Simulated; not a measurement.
# Si: a line through an energy map, part 2 of 2

How does the energy of Si (Fd-3m, No. 227; 2 atoms in the cell) vary with volume per atom, at c/a of the conventional cell = 0.964?

DFT PBE, scalar-relativistic, plane waves, PAW. The steps go on from the part before.

### 12 The run at (22.42 Å³, 0.964)

File input.yaml:

```yaml
crystal:
  lattice:
    - [0.0, 2.8540074888, 2.7521194215]
    - [2.8540074888, 0.0, 2.7521194215]
    - [2.8540074888, 2.8540074888, 0.0]
  atoms:
    - { symbol: Si, position: [0.5, 0.5, 0.5] }
    - { symbol: Si, position: [0.75, 0.75, 0.75] }
basis:
  ecutwfc: 420
kpoints:
  mp_grid: { grid: [10, 10, 10] }
hamiltonian:
  xc: pbe
  pseudopotentials: { kind: paw, paw: { folder: soft_1 } }
scf:
  occupations: { method: gaussian, width: 0.05 }
output:
  forces: true
  stress: true
  eigenvalues: true
  write_density: true
  write_potential: true
  elf: true
  volumetric_format: npy
```

On the command line:

```
$ dft run input.yaml --threads 1 --pin off --max-ram 2048MiB --backend cpu --events-out ev --progress --plain --runs-dir out
```

Standard output, shortened:

```text
Warning: RAYON_NUM_THREADS=1 ignored (pool sized by the plan → 1); use --threads N
[...]
Pseudopotentials: kind: paw
Pseudopotential: Si, paw, valence charge 4, recommended cutoff 420 eV (normal), <dir>
Functional definition: PBE
[...]
Crystal: 2 atoms, lattice volume = 44.834 Å³
Basis set: ecut = 420 eV, 893 PW (Γ), exchange–correlation on 54×54×54 points (8 copies of the dense FFT grid, shifted against one another)
Bands: 8, of which v1, the nominal top of the filled ones, is band 4 counted from 1 (3 counted from 0)
Symmetry: 16 space group operations
Space group: I41/amd (ITA 141), of the structure as read, at distance tolerance 3.6e-5 Å
k-points: 102 of 1000
[...]
SCF iter   1: F=—  HF=-1271.644816 eV  |F-HF|=—  |Δ(HF+E_count)|=         —  Δρ=4.00e-2  dr2=6.48e-1  ethr=3.10e-3  ⟨swp⟩=6.5  Hψ=7887  notcnv=0
[...]
SCF iter   6: F=-1271.523481 eV  HF=-1271.523481 eV  |F-HF|=1.50e-8  |Δ(HF+E_count)|=   2.15e-7  Δρ=1.37e-5  dr2=7.43e-8  ethr=1.25e-9  ⟨swp⟩=7.8  Hψ=5082  notcnv=0
[...]
SCF converged after 6 iterations
Free energy (F): -1271.523481 eV
[...]
E sigma→0 (E₀):  -1271.523481 eV
Fermi energy:    5.446411 eV
[...]
--- Forces (eV/Å), atoms counted from 1 ---
  atom   1  Si    -0.00000000     0.00000000     0.00000000
  atom   2  Si     0.00000000    -0.00000000     0.00000000
[...]
--- Stress (GPa, compression-positive) ---
       -7.743578       0.000000       0.000000
        0.000000      -7.743578       0.000000
        0.000000       0.000000      -4.533406
  P = ⅓ Tr σ = -6.6735 GPa (-66.735 kbar)
--- Band table (eV; the first three rows and the last of 102) ---
  k-point 0: bands = ["-6.1286", "5.0157", "5.0157", "5.2490", "7.1912", "7.5118", "7.6531", "7.6531"]
[...]
```

Wall time 1.1 s (1 thread of AMD EPYC 9R45 (Zen 5), shared host); peak memory 0.36 GiB.

The maps below are laid out on this run's own conventional cell (a, b, c = 4.036, 4.036, 5.504 Å).

Density in a lattice plane of the grid's cell (edges 4.04 and 5.50 Å, at 0.000 of the third edge), which holds Si.

Values in e/Å³, 12 rows by 8 columns:
```
0.02 0.03 0.03 0.05 0.06 0.05 0.03 0.03
0.06 0.05 0.03 0.03 0.02 0.03 0.03 0.05
0.15 0.11 0.05 0.02 0.02 0.02 0.05 0.11
0.32 0.24 0.11 0.04 0.02 0.04 0.11 0.24
0.25 0.29 0.20 0.09 0.06 0.09 0.20 0.29
0.14 0.28 0.35 0.20 0.15 0.20 0.35 0.28
0.25 0.44 0.48 0.39 0.32 0.39 0.48 0.44
0.32 0.39 0.48 0.44 0.25 0.44 0.48 0.39
0.15 0.20 0.35 0.28 0.14 0.28 0.35 0.20
0.06 0.09 0.20 0.29 0.25 0.29 0.20 0.09
0.02 0.04 0.11 0.24 0.32 0.24 0.11 0.04
0.02 0.02 0.05 0.11 0.15 0.11 0.05 0.02
```
Columns run along the first of these edges and rows up along the second, over one cell in 8 and 12 even steps from the bottom left corner. Atoms in the plane (fractional): Si at (0.00, 0.50), Si at (0.50, 0.25).

ELF in the same plane.

Ten even steps from ' ' (0.01) to '@' (0.94):
```
            ....::::::....          
                                    
                                    
::::....                      ....::
++==--::..                  ..::--==
****++==--..              ..--==++**
******++==--..          ..--==++****
======++++==--::..  ..::--==++++====
==----==****++==--::--==++****==----
++====**%%%%##**++++++**##%%%%**====
====**%%@@@@@@%%##**##%%@@@@@@%%**==
==**%%@@@@@@@@@@##**##@@@@@@@@@@%%**
**##@@@@@@@@@@%%**==**%%@@@@@@@@@@##
**##%%@@@@@@%%**======**%%@@@@@@%%##
++++**##%%%%**====++====**%%%%##**++
::--==++****==----==----==****++==--
  ..::--==++++==========++++==--::..
      ..--==++**********++==--..    
        ..--==++******++==--..      
          ..::--==++==--::..        
```
Columns run along the first of these edges and rows up along the second, over one cell in 18 and 20 even steps from the bottom left corner. Atoms in the plane (fractional): Si at (0.00, 0.50), Si at (0.50, 0.25).

Both are smooth fields of the valence electrons: close to the nuclei they are not physical.

Maxima of ELF outside the ion cores: 0.95 on the Si–Si line, 1.2 Å from Si.

On the map this point reads 50 meV/atom.

### 13 Grid point (22.91 Å³, 0.964)

File input.yaml:

```yaml
crystal:
  lattice:
    - [0.0, 2.874652479, 2.7720273855]
    - [2.874652479, 0.0, 2.7720273855]
    - [2.874652479, 2.874652479, 0.0]
  atoms:
    - { symbol: Si, position: [0.5, 0.5, 0.5] }
    - { symbol: Si, position: [0.75, 0.75, 0.75] }
basis:
  ecutwfc: 420
kpoints:
  mp_grid: { grid: [10, 10, 10] }
hamiltonian:
  xc: pbe
  pseudopotentials: { kind: paw, paw: { folder: soft_1 } }
scf:
  occupations: { method: gaussian, width: 0.05 }
output:
  forces: true
  stress: true
  eigenvalues: true
```

On the command line:

```
$ dft run input.yaml --threads 1 --pin off --max-ram 2048MiB --backend cpu --events-out ev --progress --plain --runs-dir out
```

Standard output, shortened:

```text
[...]
SCF converged after 7 iterations
Free energy (F): -1271.478978 eV
[...]
E sigma→0 (E₀):  -1271.478978 eV
Fermi energy:    5.259277 eV
[...]
--- Forces (eV/Å), atoms counted from 1 ---
  atom   1  Si    -0.00000000     0.00000000     0.00000000
  atom   2  Si     0.00000000     0.00000000    -0.00000000
[...]
--- Stress (GPa, compression-positive) ---
       -8.909080       0.000000      -0.000000
        0.000000      -8.909080      -0.000000
       -0.000000      -0.000000      -5.735518
  P = ⅓ Tr σ = -7.8512 GPa (-78.512 kbar)
--- Band table (eV; the first three rows and the last of 102) ---
  k-point 0: bands = ["-6.1979", "4.8141", "4.8141", "5.0447", "6.7625", "7.2965", "7.4388", "7.4388"]
[...]
```

Wall time 0.89 s (1 thread of AMD EPYC 9R45 (Zen 5), shared host); peak memory 0.36 GiB.

Energy on the map's scale: 72 meV/atom.

### 14 Results

This closing draws on all 2 parts.

```
volume per atom (Å³)  step  energy (meV/atom)  slope (meV/atom per Å³)  pressure (GPa)  band gap on the k-mesh (eV)
               18.00     3                107                      −93            14.8                         0.00
               18.49     4                 67                      −69            11.1                         0.03
               18.98     5                 39                      −48             7.8                         0.09
               19.47     7                 19                      −30             4.8                         0.14
               19.96     8                  9                      −14             2.3                         0.19
               20.45     9                  5                        0             0.0                         0.24
               20.94    10                  8                       13            −2.0                         0.28
               21.43     –                 17                       24            −3.8                         0.32
               21.93    11                 31                       33            −5.3                         0.36
               22.42    12                 50                       42            −6.7                         0.40
               22.91    13                 72                       49            −7.9                         0.43
```

Energies count from the relaxed crystal. Rows without a step come from runs not printed here or follow by symmetry. Slopes come from the forces (and the stress, where the cell changes), not from differences of energies.

| run | outcome |
| --- | --- |
| step 6, run with starting moments, xc lda, mixing.algorithm msr1, mixing.beta 0.9, spin_polarized true, ecutwfc left out (against step 5) | converged; the pressure goes from 7.8 to 3.8 GPa; the gap on the mesh closes (it was 0.09 eV) |

In words: The lowest point of the line is at 20.45 Å³, 5 meV/atom from the zero. A fit to energies and slopes at the lowest point and its two neighbours puts the minimum at 20.448 Å³, with a curvature of about 27 meV/atom per (Å³)². V·d²E/dV² there is about 89 GPa, a bulk modulus under this line's constraint. The highest point computed, at 18.00 Å³, lies 102 meV/atom above the lowest. The gap on the mesh reads zero on part of the line; semilocal functionals close small gaps early. This is one cut through a surface in two coordinates; the map's lowest point lies off it. The gap on the mesh closes on part of the grid.
